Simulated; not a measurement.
# NaI: a listed cell, distorted in several ways

A set of self-consistent runs on NaI under further strains and shifts, swapped elements, distortions that keep the symmetry, to map its energy surface near the listed cell.

Program: an electronic-structure code. Level of theory: DFT PBEsol, scalar-relativistic, plane waves, PAW. These are calculated values, not measurements.

## 1. Starting point

Symmetry: I4_1/amd, No. 141, tetragonal system. Conventional cell: a = 4.429 Å, b = 4.429 Å, c = 16.728 Å, α = 90.00°, β = 90.00°, γ = 90.00°. Around Na (site symmetry -4m2) lie 4 I at 3.13 Å. I (site symmetry -4m2) is surrounded by 4 Na at 3.13 Å.

Coordinates:

```
Na I
1.0
    -2.21451    2.21451    8.36377
     2.21451   -2.21451    8.36377
     2.21451    2.21451   -8.36377
Na I
2 2
Direct
  0.25000 0.75000 0.50000
  0.50000 0.50000 0.00000
  0.75000 0.25000 0.50000
  0.00000 0.00000 0.00000
```

The structure comes from the Materials Project (structure only).

## 2. A change within the space group

Against the listed cell: strain xx, yy, zz, yz, xz, xy = +4.0, +4.0, -2.0, +0.0, +0.0, +0.0 %.

File input.yaml:

```yaml
crystal:
  lattice:
    - [-2.3032712011, 2.3032712011, 8.1971656618]
    - [2.3032712011, -2.3032712011, 8.1971656618]
    - [2.3032712011, 2.3032712011, -8.1971656618]
  atoms:
    - { symbol: Na, position: [0.25, 0.75, 0.5] }
    - { symbol: Na, position: [0.5, 0.5, 0.0] }
    - { symbol: I, position: [0.75, 0.25, 0.5] }
    - { symbol: I, position: [0.0, 0.0, 0.0] }
basis:
  ecutwfc: 420
kpoints:
  mp_grid: { grid: [10, 10, 10] }
hamiltonian:
  xc: pbesol
scf:
  occupations: { method: gaussian, width: 0.02 }
output:
  forces: true
  stress: true
  eigenvalues: true
  populations: true
```

Run with:

```
> dft run input.yaml --threads 1 --pin off --max-ram 1331MiB --backend cpu --events-out ev --progress --plain --runs-dir out
```

Standard output, shortened:

```text
Warning: RAYON_NUM_THREADS=1 ignored (pool sized by the plan → 1); use --threads N
[...]
Pseudopotentials: kind: paw
Pseudopotential: Na, paw, valence charge 9, recommended cutoff 420 eV (normal), Na.paw
Pseudopotential: I, paw, valence charge 17, recommended cutoff 420 eV (normal), I.paw
Functional definition: PBEsol
[...]
Crystal: 4 atoms, lattice volume = 173.946 Å³
Basis set: ecut = 420 eV, 3395 PW (Γ), FFT grids on a1+a3, a2+a3, a3, exchange–correlation on 64×64×120 points (8 copies of the dense FFT grid, shifted against one another)
Bands: 32, of which v1, the nominal top of the filled ones, is band 26 counted from 1 (25 counted from 0)
Symmetry: 16 space group operations
Space group: I41/amd (ITA 141), of the structure as read, at distance tolerance 5.6e-5 Å
k-points: 102 of 1000
[...]
SCF iter   1: F=—  HF=-17820.696922 eV  |F-HF|=—  |Δ(HF+E_count)|=         —  Δρ=1.72e-3  dr2=2.45e-3  ethr=1.77e-3  ⟨swp⟩=8.4  Hψ=15197  notcnv=0
[...]
SCF iter   7: F=-17820.692942 eV  HF=-17820.692942 eV  |F-HF|=7.68e-9  |Δ(HF+E_count)|=   3.38e-8  Δρ=1.37e-6  dr2=8.02e-9  ethr=1.92e-10  ⟨swp⟩=10.9  Hψ=15326  notcnv=0
[...]
SCF converged after 7 iterations
Free energy (F): -17820.692942 eV
[...]
E sigma→0 (E₀):  -17820.692942 eV
Fermi energy:    2.683920 eV
[...]
--- Forces (eV/Å), atoms counted from 1 ---
  atom   1  Na     0.00000000     0.00000000     0.00000000
  atom   2  Na     0.00000000     0.00000000     0.00000000
  atom   3  I     -0.00000000     0.00000000     0.00000000
  atom   4  I     -0.00000000    -0.00000000     0.00000000
[...]
--- Stress (GPa, compression-positive) ---
       -2.106496       0.000000      -0.000000
        0.000000      -2.106496      -0.000000
        0.000000       0.000000      -0.355518
  P = ⅓ Tr σ = -1.5228 GPa (-15.228 kbar)
--- Band table (eV; the first three rows and the last of 102) ---
[...]
--- Löwdin populations: 4 sites ---
  site symbol       q [e]
     0     Na      8.3290
     1     Na      8.3290
     2      I     17.6274
     3      I     17.6274
  spilling = 0.001678 (of n_electrons = 52.000000)
```

It took 56 s on 1 thread of an x86-64 CPU, shared host; peak memory 0.65 GiB.

Per atom:

```csv
atom,Löwdin electrons
Na1,8.33
Na2,8.33
I3,17.63
I4,17.63
```

## 3. A change within a subgroup

The change: strain xx, yy, zz, yz, xz, xy = +0.8, +0.8, -8.2, +0.0, +0.0, +0.0 %; atoms moved by 0.06 Å root mean square, at most 0.06 Å.

File input.yaml:

```yaml
crystal:
  lattice:
    - [-2.2326060753, 2.2326060753, 7.6793645372]
    - [2.2326060753, -2.2326060753, 7.6793645372]
    - [2.2326060753, 2.2326060753, -7.6793645372]
  atoms:
    - { symbol: Na, position: [0.2464131016, 0.7464131016, 0.5] }
    - { symbol: Na, position: [0.4964131016, 0.4964131016, 0.0] }
    - { symbol: I, position: [0.7535868984, 0.2535868984, 0.5] }
    - { symbol: I, position: [0.0035868984, 0.0035868984, 0.0] }
basis:
  ecutwfc: 420
kpoints:
  mp_grid: { grid: [10, 10, 10] }
hamiltonian:
  xc: pbesol
scf:
  occupations: { method: gaussian, width: 0.02 }
output:
  forces: true
  stress: true
  eigenvalues: true
```

Run with:

```
> dft run input.yaml --threads 1 --pin off --max-ram 1331MiB --backend cpu --events-out ev --progress --plain --runs-dir out
```

Standard output, shortened:

```text
Warning: RAYON_NUM_THREADS=1 ignored (pool sized by the plan → 1); use --threads N
[...]
Pseudopotentials: kind: paw
Pseudopotential: Na, paw, valence charge 9, recommended cutoff 420 eV (normal), Na.paw
Pseudopotential: I, paw, valence charge 17, recommended cutoff 420 eV (normal), I.paw
Functional definition: PBEsol
[...]
Crystal: 4 atoms, lattice volume = 153.112 Å³
Basis set: ecut = 420 eV, 3049 PW (Γ), FFT grids on a1+a3, a2+a3, a3, exchange–correlation on 60×60×120 points (8 copies of the dense FFT grid, shifted against one another)
Bands: 32, of which v1, the nominal top of the filled ones, is band 26 counted from 1 (25 counted from 0)
Symmetry: 8 space group operations
Space group: I41md (ITA 109), of the structure as read, at distance tolerance 5.3e-5 Å
k-points: 102 of 1000 (time reversal used)
[...]
SCF iter   1: F=—  HF=-17820.819838 eV  |F-HF|=—  |Δ(HF+E_count)|=         —  Δρ=1.76e-3  dr2=2.12e-3  ethr=1.77e-3  ⟨swp⟩=8.3  Hψ=14961  notcnv=0  defer=2
[...]
SCF iter   7: F=-17820.815867 eV  HF=-17820.815867 eV  |F-HF|=3.86e-9  |Δ(HF+E_count)|=   5.81e-8  Δρ=1.22e-6  dr2=2.85e-9  ethr=1.92e-10  ⟨swp⟩=8.8  Hψ=13511  notcnv=0
[...]
SCF converged after 7 iterations
Free energy (F): -17820.815867 eV
[...]
E sigma→0 (E₀):  -17820.815867 eV
Fermi energy:    3.734223 eV
[...]
--- Forces (eV/Å), atoms counted from 1 ---
  atom   1  Na     0.00000000     0.00000000    -0.02149474
  atom   2  Na    -0.00000000    -0.00000000    -0.02149474
  atom   3  I      0.00000000     0.00000000     0.02149053
  atom   4  I     -0.00000000    -0.00000000     0.02149053
[...]
--- Stress (GPa, compression-positive) ---
       -1.002264       0.000000      -0.000000
        0.000000      -1.002264       0.000000
       -0.000000      -0.000000      -0.133335
  P = ⅓ Tr σ = -0.7126 GPa (-7.126 kbar)
--- Band table (eV; the first three rows and the last of 102) ---
[...]
```

Run time: 56 s. Hardware: 1 thread of an x86-64 CPU, shared host; peak memory 0.62 GiB.

## 4. Substitution of an element, cell strained: I → Cl, first probe

The change: Cl takes all sites of I, and lengths are scaled by 0.927 as a first guess of the size; strain xx, yy, zz, yz, xz, xy = -2.5, -2.5, -2.5, +0.0, +0.0, +0.0 %.

File input.yaml:

```yaml
crystal:
  lattice:
    - [-2.0025061425, 2.0025061425, 7.5630628598]
    - [2.0025061425, -2.0025061425, 7.5630628598]
    - [2.0025061425, 2.0025061425, -7.5630628598]
  atoms:
    - { symbol: Na, position: [0.25, 0.75, 0.5] }
    - { symbol: Na, position: [0.5, 0.5, 0.0] }
    - { symbol: Cl, position: [0.75, 0.25, 0.5] }
    - { symbol: Cl, position: [0.0, 0.0, 0.0] }
basis:
  ecutwfc: 420
kpoints:
  mp_grid: { grid: [6, 6, 6] }
hamiltonian:
  xc: pbesol
scf:
  occupations: { method: gaussian, width: 0.1 }
output:
  forces: true
  stress: true
  eigenvalues: true
```

Run with:

```
> dft run input.yaml --threads 1 --pin off --max-ram 1331MiB --backend cpu --events-out ev --progress --plain --runs-dir out
```

Standard output, shortened:

```text
[...]
SCF converged after 7 iterations
Free energy (F): -5079.841597 eV
[...]
E sigma→0 (E₀):  -5079.841597 eV
Fermi energy:    1.344085 eV
[...]
--- Forces (eV/Å), atoms counted from 1 ---
  atom   1  Na     0.00000000     0.00000000     0.00000000
  atom   2  Na     0.00000000     0.00000000     0.00000000
  atom   3  Cl    -0.00000000     0.00000000     0.00000000
  atom   4  Cl     0.00000000    -0.00000000     0.00000000
[...]
--- Stress (GPa, compression-positive) ---
       -3.089913       0.000000       0.000000
        0.000000      -3.089913       0.000000
       -0.000000      -0.000000      -0.279726
  P = ⅓ Tr σ = -2.1532 GPa (-21.532 kbar)
--- Band table (eV; the first three rows and the last of 30) ---
  k-point 0: bands = ["-50.0301", "-50.0300", "-22.1586", "-22.1531", "-22.0798", "-22.0798", "-22.0795", "-22.0795", "-12.9925", "-12.8913", "-1.7483", "-0.9304", "-0.9304", "-0.9133", "-0.9133", "-0.6384", "3.3019", "5.9588", "6.6609", "8.1808"]
[...]
```

It took 6.4 s on 1 thread of an x86-64 CPU, shared host; peak memory 0.38 GiB.

## 5. One element swapped, cell strained: I → Cl

Edit input.yaml of step 4 so:

```diff
@@ -13,3 +13,3 @@
 kpoints:
-  mp_grid: { grid: [6, 6, 6] }
+  mp_grid: { grid: [8, 8, 8] }
 hamiltonian:
@@ -17,3 +17,3 @@
 scf:
-  occupations: { method: gaussian, width: 0.1 }
+  occupations: { method: gaussian, width: 0.02 }
 output:
```

Run with:

```
> dft run input.yaml --threads 1 --pin off --max-ram 1331MiB --backend cpu --events-out ev --progress --plain --runs-dir out
```

Standard output, shortened:

```text
Warning: RAYON_NUM_THREADS=1 ignored (pool sized by the plan → 1); use --threads N
[...]
Pseudopotentials: kind: paw
Pseudopotential: Na, paw, valence charge 9, recommended cutoff 420 eV (normal), Na.paw
Pseudopotential: Cl, paw, valence charge 7, recommended cutoff 420 eV (normal), Cl.paw
Functional definition: PBEsol
[...]
Crystal: 4 atoms, lattice volume = 121.312 Å³
Basis set: ecut = 420 eV, 2397 PW (Γ), FFT grids on a1+a3, a2+a3, a3, exchange–correlation on 54×54×108 points (8 copies of the dense FFT grid, shifted against one another)
Bands: 20, of which v1, the nominal top of the filled ones, is band 16 counted from 1 (15 counted from 0)
Symmetry: 16 space group operations
Space group: I41/amd (ITA 141), of the structure as read, at distance tolerance 5.0e-5 Å
k-points: 59 of 512
[...]
SCF converged after 7 iterations
Free energy (F): -5079.841635 eV
[...]
E sigma→0 (E₀):  -5079.841635 eV
Fermi energy:    1.342938 eV
[...]
--- Forces (eV/Å), atoms counted from 1 ---
  atom   1  Na     0.00000000    -0.00000000     0.00000000
  atom   2  Na     0.00000000    -0.00000000     0.00000000
  atom   3  Cl    -0.00000000    -0.00000000     0.00000000
  atom   4  Cl     0.00000000    -0.00000000     0.00000000
[...]
--- Stress (GPa, compression-positive) ---
       -3.090245       0.000000       0.000000
        0.000000      -3.090245       0.000000
        0.000000       0.000000      -0.279823
  P = ⅓ Tr σ = -2.1534 GPa (-21.534 kbar)
--- Band table (eV; the first three rows and the last of 59) ---
  k-point 0: bands = ["-50.0300", "-50.0299", "-22.1586", "-22.1530", "-22.0797", "-22.0797", "-22.0794", "-22.0794", "-12.9925", "-12.8913", "-1.7483", "-0.9304", "-0.9304", "-0.9133", "-0.9133", "-0.6384", "3.3020", "5.9588", "6.6610", "8.1808"]
[...]
```

Wall time 12 s (1 thread of an x86-64 CPU, shared host); peak memory 0.43 GiB.

## 6. A change within the space group

The change: strain xx, yy, zz, yz, xz, xy = +2.4, +2.4, +5.4, +0.0, +0.0, +0.0 %.

File input.yaml:

```yaml
crystal:
  lattice:
    - [-2.2674846629, 2.2674846629, 8.8147465862]
    - [2.2674846629, -2.2674846629, 8.8147465862]
    - [2.2674846629, 2.2674846629, -8.8147465862]
  atoms:
    - { symbol: Na, position: [0.25, 0.75, 0.5] }
    - { symbol: Na, position: [0.5, 0.5, 0.0] }
    - { symbol: I, position: [0.75, 0.25, 0.5] }
    - { symbol: I, position: [0.0, 0.0, 0.0] }
basis:
  ecutwfc: 420
kpoints:
  mp_grid: { grid: [10, 10, 10] }
hamiltonian:
  xc: pbesol
scf:
  occupations: { method: gaussian, width: 0.02 }
output:
  forces: true
  stress: true
  eigenvalues: true
```

Run with:

```
> dft run input.yaml --threads 1 --pin off --max-ram 1331MiB --backend cpu --events-out ev --progress --plain --runs-dir out
```

Standard output, shortened:

```text
Warning: RAYON_NUM_THREADS=1 ignored (pool sized by the plan → 1); use --threads N
[...]
Pseudopotentials: kind: paw
Pseudopotential: Na, paw, valence charge 9, recommended cutoff 420 eV (normal), Na.paw
Pseudopotential: I, paw, valence charge 17, recommended cutoff 420 eV (normal), I.paw
Functional definition: PBEsol
[...]
Crystal: 4 atoms, lattice volume = 181.284 Å³
Basis set: ecut = 420 eV, 3549 PW (Γ), FFT grids on a1+a3, a2+a3, a3, exchange–correlation on 64×64×128 points (8 copies of the dense FFT grid, shifted against one another)
Bands: 32, of which v1, the nominal top of the filled ones, is band 26 counted from 1 (25 counted from 0)
Symmetry: 16 space group operations
Space group: I41/amd (ITA 141), of the structure as read, at distance tolerance 5.7e-5 Å
k-points: 102 of 1000
[...]
SCF iter   1: F=—  HF=-17820.732222 eV  |F-HF|=—  |Δ(HF+E_count)|=         —  Δρ=1.71e-3  dr2=2.51e-3  ethr=1.77e-3  ⟨swp⟩=8.6  Hψ=15355  notcnv=0  defer=2
[...]
SCF iter   6: F=-17820.728552 eV  HF=-17820.728552 eV  |F-HF|=1.65e-8  |Δ(HF+E_count)|=   4.83e-7  Δρ=5.33e-6  dr2=5.34e-8  ethr=1.92e-10  ⟨swp⟩=8.9  Hψ=13697  notcnv=0
[...]
SCF converged after 6 iterations
Free energy (F): -17820.728552 eV
[...]
E sigma→0 (E₀):  -17820.728552 eV
Fermi energy:    2.363417 eV
[...]
--- Forces (eV/Å), atoms counted from 1 ---
  atom   1  Na     0.00000000     0.00000000     0.00000000
  atom   2  Na     0.00000000    -0.00000000     0.00000000
  atom   3  I      0.00000000     0.00000000     0.00000000
  atom   4  I      0.00000000     0.00000000     0.00000000
[...]
--- Stress (GPa, compression-positive) ---
       -1.550376       0.000000      -0.000000
        0.000000      -1.550376       0.000000
       -0.000000      -0.000000      -0.325798
  P = ⅓ Tr σ = -1.1422 GPa (-11.422 kbar)
--- Band table (eV; the first three rows and the last of 102) ---
[...]
```

Run time: 44 s. Hardware: 1 thread of an x86-64 CPU, shared host; peak memory 0.69 GiB.

## 7. A change within the space group

What differs from the listed cell: strain xx, yy, zz, yz, xz, xy = -2.3, -2.3, -3.8, +0.0, +0.0, +0.0 %.

Edit input.yaml of step 6 so:

```diff
@@ -2,5 +2,5 @@
   lattice:
-    - [-2.2674846629, 2.2674846629, 8.8147465862]
-    - [2.2674846629, -2.2674846629, 8.8147465862]
-    - [2.2674846629, 2.2674846629, -8.8147465862]
+    - [-2.1633139479, 2.1633139479, 8.0449450114]
+    - [2.1633139479, -2.1633139479, 8.0449450114]
+    - [2.1633139479, 2.1633139479, -8.0449450114]
   atoms:
```

Run with:

```
> dft run input.yaml --threads 1 --pin off --max-ram 1331MiB --backend cpu --events-out ev --progress --plain --runs-dir out
```

Standard output, shortened:

```text
Warning: RAYON_NUM_THREADS=1 ignored (pool sized by the plan → 1); use --threads N
[...]
Pseudopotentials: kind: paw
Pseudopotential: Na, paw, valence charge 9, recommended cutoff 420 eV (normal), Na.paw
Pseudopotential: I, paw, valence charge 17, recommended cutoff 420 eV (normal), I.paw
Functional definition: PBEsol
[...]
Crystal: 4 atoms, lattice volume = 150.599 Å³
Basis set: ecut = 420 eV, 2923 PW (Γ), FFT grids on a1+a3, a2+a3, a3, exchange–correlation on 60×60×120 points (8 copies of the dense FFT grid, shifted against one another)
Bands: 32, of which v1, the nominal top of the filled ones, is band 26 counted from 1 (25 counted from 0)
Symmetry: 16 space group operations
Space group: I41/amd (ITA 141), of the structure as read, at distance tolerance 5.3e-5 Å
k-points: 102 of 1000
[...]
SCF iter   1: F=—  HF=-17820.821978 eV  |F-HF|=—  |Δ(HF+E_count)|=         —  Δρ=1.89e-3  dr2=2.38e-3  ethr=1.77e-3  ⟨swp⟩=8.9  Hψ=15244  notcnv=0  defer=1
[...]
SCF iter   7: F=-17820.818187 eV  HF=-17820.818187 eV  |F-HF|=3.37e-9  |Δ(HF+E_count)|=   7.47e-8  Δρ=1.05e-6  dr2=2.83e-9  ethr=1.92e-10  ⟨swp⟩=8.7  Hψ=13367  notcnv=0
[...]
SCF converged after 7 iterations
Free energy (F): -17820.818187 eV
[...]
E sigma→0 (E₀):  -17820.818187 eV
Fermi energy:    3.831758 eV
[...]
--- Forces (eV/Å), atoms counted from 1 ---
  atom   1  Na     0.00000000    -0.00000000    -0.00000000
  atom   2  Na    -0.00000000     0.00000000     0.00000000
  atom   3  I      0.00000000    -0.00000000     0.00000000
  atom   4  I     -0.00000000    -0.00000000    -0.00000000
[...]
--- Stress (GPa, compression-positive) ---
        0.663383      -0.000000       0.000000
       -0.000000       0.663383      -0.000000
        0.000000      -0.000000      -0.218271
  P = ⅓ Tr σ = 0.3695 GPa (3.695 kbar)
--- Band table (eV; the first three rows and the last of 102) ---
[...]
```

Wall time 42 s (1 thread of an x86-64 CPU, shared host); peak memory 0.62 GiB.

## 8. All points side by side

```
step                                        case  energy (meV/atom)  pressure (GPa)  largest force (eV/Å)  gap on the mesh (eV)
   2             a change within the space group               +0.0            -1.5                  0.00                  2.65
   3                  a change within a subgroup              -30.7            -0.7                  0.02                  2.62
   5  one element swapped, cell strained: I → Cl                n/a            -2.2                  0.00                  3.92
   6             a change within the space group               -8.9            -1.1                  0.00                  2.99
   7             a change within the space group              -31.3             0.4                  0.00                  3.04
```

Energies are counted from step 2, with the smearing taken to zero. Other atoms or functionals have another zero of energy (n/a). 

Among the distorted cells of the listed formula and level the gap runs from 2.62 eV to 3.04 eV. Spin-orbit coupling is left out, which matters for the bands of I.

These are semilocal Kohn-Sham gaps, which aren't the measured quantity. Such gaps usually fall short of the measured ones; spin-orbit coupling, left out here, narrows gaps with I, so the two errors partly cancel.
